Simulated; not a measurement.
**GaH6NSi2: inputs that go wrong**

3 inputs were typed for GaH6NSi2. Each is run as it stands; the log then has to tell whether the result can be used.

Program: an electronic-structure code, Gaussian basis. Level of theory: the settings change from run to run. These are calculated values, not measurements.

### Step 1. The molecule

The structure was relaxed beforehand with PBE0-D4 in a triple-zeta def2 set.

10 atoms, charge 0, spin multiplicity 1.

Atoms are counted from 1 here; the program's logs count them from 0.

Bond lengths: N1–Si2 1.739 Å, N1–Ga4 1.860 Å, N1–H5 1.010 Å, Si2–Si3 2.351 Å, Si2–H6 1.493 Å, Si2–H7 1.493 Å, Si3–Ga4 2.409 Å, Si3–H8 1.488 Å, Si3–H9 1.488 Å, Ga4–H10 1.562 Å. Angles: Si2–N1–Ga4 107.5°, Si2–N1–H5 124.1°, Ga4–N1–H5 128.4°, N1–Si2–Si3 91.0°, N1–Si2–H6 113.7°, N1–Si2–H7 113.7°, Si3–Si2–H6 115.9°, Si3–Si2–H7 115.9°, H6–Si2–H7 106.5°, Si2–Si3–Ga4 75.1°, Si2–Si3–H8 117.0°, Si2–Si3–H9 117.0°, Ga4–Si3–H8 117.8°, Ga4–Si3–H9 117.9°, H8–Si3–H9 108.9°, N1–Ga4–Si3 86.4°, N1–Ga4–H10 123.0°, Si3–Ga4–H10 150.6°.

As a file:

```
N    -0.2181    0.8039   -1.1314
Si   -0.6693    0.9444    0.5425
Si    0.4009   -1.0879    1.0443
Ga    0.7450   -0.7757   -1.3198
H    -0.4561    1.4817   -1.8411
H    -2.1453    0.9768    0.7651
H    -0.1130    2.1563    1.2138
H    -0.4654   -2.2182    1.4764
H     1.5910   -1.0238    1.9358
H     1.3302   -1.2574   -2.6855
```

### Step 2. Attempt 1

Input file in.yaml:

```yaml
crystal:
  periodic: [true, true, true]
  atoms:
    - {symbol: N, position_ang: [-0.218089, 0.803883, -1.131416]}
    - {symbol: Si, position_ang: [-0.669335, 0.944365, 0.542488]}
    - {symbol: Si, position_ang: [0.400947, -1.087886, 1.044322]}
    - {symbol: Ga, position_ang: [0.745046, -0.775690, -1.319800]}
    - {symbol: H, position_ang: [-0.456077, 1.481665, -1.841131]}
    - {symbol: H, position_ang: [-2.145268, 0.976826, 0.765115]}
    - {symbol: H, position_ang: [-0.112981, 2.156302, 1.213827]}
    - {symbol: H, position_ang: [-0.465445, -2.218214, 1.476396]}
    - {symbol: H, position_ang: [1.590981, -1.023826, 1.935755]}
    - {symbol: H, position_ang: [1.330212, -1.257425, -2.685546]}
basis:
  gaussian: {orbitals: def2-SVP, point_charges: [{charge: -1.00, position_ang: [4.839, -0.700, 0.746]}]}
total_charge: 1
magnetization: {spin_polarized: true, initial_magnetization: 1}
hamiltonian: {xc: {name: PBEsol}, dispersion: d3bj}
```

On the command line:

```bash
$ dft run in.yaml --threads 4 --pin off --events-out ev --progress --plain --max-ram 10444MiB
```

The log of the run:

```text
Error: YAML parse error: error: line 2 column 3: crystal: missing field `lattice` (a structure is typed as `lattice` and `atoms`, a molecule's as `atoms` in Å alone, or read from a run's directory, `checkpoint`)
 --> <input>:2:3
  |
1 | crystal:
2 |   periodic: [true, true, true]
  |   ^ crystal: missing field `lattice` (a structure is typed as `lattice` and `atoms`, a molecule's as `atoms` in Å alone, or read from a run's directory, `checkpoint`)
3 |   atoms:
4 |     - {symbol: N, position_ang: [-0.218089, 0.803883, -1.131416]}
  |
```

Wall time 0.05 s (4 threads of Arm Neoverse V1, shared host).

Diagnosis: The program refused the input. The molecule is marked periodic without a cell. It also asks for charge 1 and multiplicity 2, another species or state than the molecule above. Fix: set periodic to false, or give a lattice, and remove the point charge, and set charge and spin to those of the species named.

### Step 3. Attempt 2

Input file in.yaml:

```yaml
crystal:
  periodic: [false, false, false]
  atoms:
    - {symbol: N, position_ang: [-0.218089, 0.803883, -1.131416]}
    - {symbol: Si, position_ang: [-0.669335, 0.944365, 0.542488]}
    - {symbol: Si, position_ang: [0.400947, -1.087886, 1.044322]}
    - {symbol: Ga, position_ang: [0.745046, -0.775690, -1.319800]}
    - {symbol: H, position_ang: [-0.456077, 1.481665, -1.841131]}
    - {symbol: H, position_ang: [-2.145268, 0.976826, 0.765115]}
    - {symbol: H, position_ang: [-0.112981, 2.156302, 1.213827]}
    - {symbol: H, position_ang: [-0.465445, -2.218214, 1.476396]}
    - {symbol: H, position_ang: [1.590981, -1.023826, 1.935755]}
    - {symbol: H, position_ang: [1.330212, -1.257425, -2.685546]}
basis:
  gaussian: {orbitals: ANO-RCC-VTZP, nuclear_model: gaussian}
hamiltonian: {xc: {name: HF}}
correlation: {method: mp2, frozen_orbitals: {N: 9}}
output: {forces: true}
```

Same command.

The log of the run:

```text
Functional definition: HF
  name "HF"
  cite "Fock, Z. Phys. 61, 126 (1930) doi:10.1007/BF01340294"
  parent pbe
  exchange = exact_x
  correlation = 0
Error: "frozen_orbitals" has no count for Si
```

Run time: 0.1 s. Hardware: 4 threads of Arm Neoverse V1, shared host.

Diagnosis: Refused before any calculation. Frozen orbitals are typed for one element alone, and the program wants a count for each. Fix: leave frozen_orbitals out, or give every element a count that its core really has.

### Step 4. Attempt 3

Input file in.yaml:

```yaml
crystal:
  periodic: [false, false, false]
  atoms:
    - {symbol: N, position_ang: [-0.745070, 2.021155, -2.648749]}
    - {symbol: Si, position_ang: [-0.860703, 2.117968, 1.227483]}
    - {symbol: Si, position_ang: [1.441228, -2.584242, 2.343652]}
    - {symbol: Ga, position_ang: [1.728665, -1.767950, -2.419188]}
    - {symbol: H, position_ang: [-0.969552, 3.350620, -3.822867]}
    - {symbol: H, position_ang: [-4.878514, 2.211800, 1.450427]}
    - {symbol: H, position_ang: [-0.364530, 4.843546, 2.920068]}
    - {symbol: H, position_ang: [-0.456223, -4.285117, 3.293719]}
    - {symbol: H, position_ang: [3.551597, -2.078784, 4.320809]}
    - {symbol: H, position_ang: [2.465295, -3.162412, -5.448345]}
basis:
  gaussian: {orbitals: 6-31G}
total_charge: -1
magnetization: {spin_polarized: true, initial_magnetization: 1}
hamiltonian: {xc: {name: wPBEh}}
output: {forces: true}
```

The command is unchanged.

The log of the run, cut to the lines that bear on the results:

```text
Functional definition: wPBEh
  name "wPBEh"
  cite "Heyd, Scuseria & Ernzerhof, J. Chem. Phys. 118, 8207 (2003) doi:10.1063/1.1564060"
  cite "Krukau, Vydrov, Izmaylov & Scuseria, J. Chem. Phys. 125, 224106 (2006) doi:10.1063/1.2404663"
  cite "Heyd & Scuseria, J. Chem. Phys. 120, 7274 (2004) doi:10.1063/1.1668634"
  cite "Ernzerhof & Perdew, J. Chem. Phys. 109, 3313 (1998) doi:10.1063/1.476928"
  cite "Perdew, Burke & Ernzerhof, Phys. Rev. Lett. 77, 3865 (1996) doi:10.1103/PhysRevLett.77.3865"
  parent pbe
[...]
864 factors; integrals over basis functions are off by at most 2.9e-4 eV
141 factors; integrals over basis functions are off by at most 1.9e-6 eV
[...]
mean field -69672.25328117 eV, -2560.4080825336 hartree, gradient 2.6e-6 eV, S^2 5.253128; 12 other end points of the search recorded, 0 dependent functions left out
[...]
Atom 0 at    -0.745070     2.021155    -2.648749 Å, force    -0.265396     1.641428    -1.337389 eV/Å
Atom 1 at    -0.860703     2.117968     1.227483 Å, force     0.058650     0.293348     0.053214 eV/Å
Atom 2 at     1.441228    -2.584242     2.343652 Å, force    -0.316398    -0.499032     0.798882 eV/Å
Atom 3 at     1.728665    -1.767950    -2.419188 Å, force     0.129112    -0.297766    -0.534438 eV/Å
Atom 4 at    -0.969552     3.350620    -3.822867 Å, force     0.281724    -1.677874     1.536856 eV/Å
Atom 5 at    -4.878514     2.211800     1.450427 Å, force     0.069105    -0.003316    -0.002734 eV/Å
Atom 6 at    -0.364530     4.843546     2.920068 Å, force    -0.065209    -0.413003    -0.248853 eV/Å
Atom 7 at    -0.456223    -4.285117     3.293719 Å, force     0.898462     0.797630    -0.416460 eV/Å
Atom 8 at     3.551597    -2.078784     4.320809 Å, force    -0.619904    -0.162292    -0.545408 eV/Å
Atom 9 at     2.465295    -3.162412    -5.448345 Å, force    -0.170146     0.320876     0.696329 eV/Å
Dipole moment:     0.087584     0.292578    -1.642559 e Å
```

It took 18 s on 4 threads of Arm Neoverse V1, shared host; peak memory 0.33 GiB.

Diagnosis: It ended without an error, which proves nothing about the input. The geometry is stretched to more than twice its size. The shortest distance is 1.79 Å (N1–H5), against 1.01 Å in the relaxed molecule. It also asks for charge -1 and multiplicity 2, another species or state than the molecule above. Its coordinates are also moved off the relaxed structure (shortest distance 1.79 Å, against 1.01 Å), and have to be restored too. Its energy is no property of the relaxed molecule. To mend it, use the relaxed coordinates, and set charge and spin to those of the species named.

### Step 5. How the tries ended

| attempt | level | ended | cause | time |
| --- | --- | --- | --- | --- |
| 1 | PBEsol/def2-SVP | refused | the molecule is marked periodic without a cell | 0.05 s |
| 2 | MP2/ANO-RCC-VTZP | refused | frozen orbitals are typed for one element alone, and the program wants a count for each | 0.1 s |
| 3 | wPBEh/6-31G | converged | the geometry is stretched to more than twice its size | 18 s |

**Reading.** 2 refused, 1 converged. A refusal costs next to no computing time. The dangerous case is the input that converges on a wrong geometry, charge, spin, basis or grid: often only a look at the input shows it.
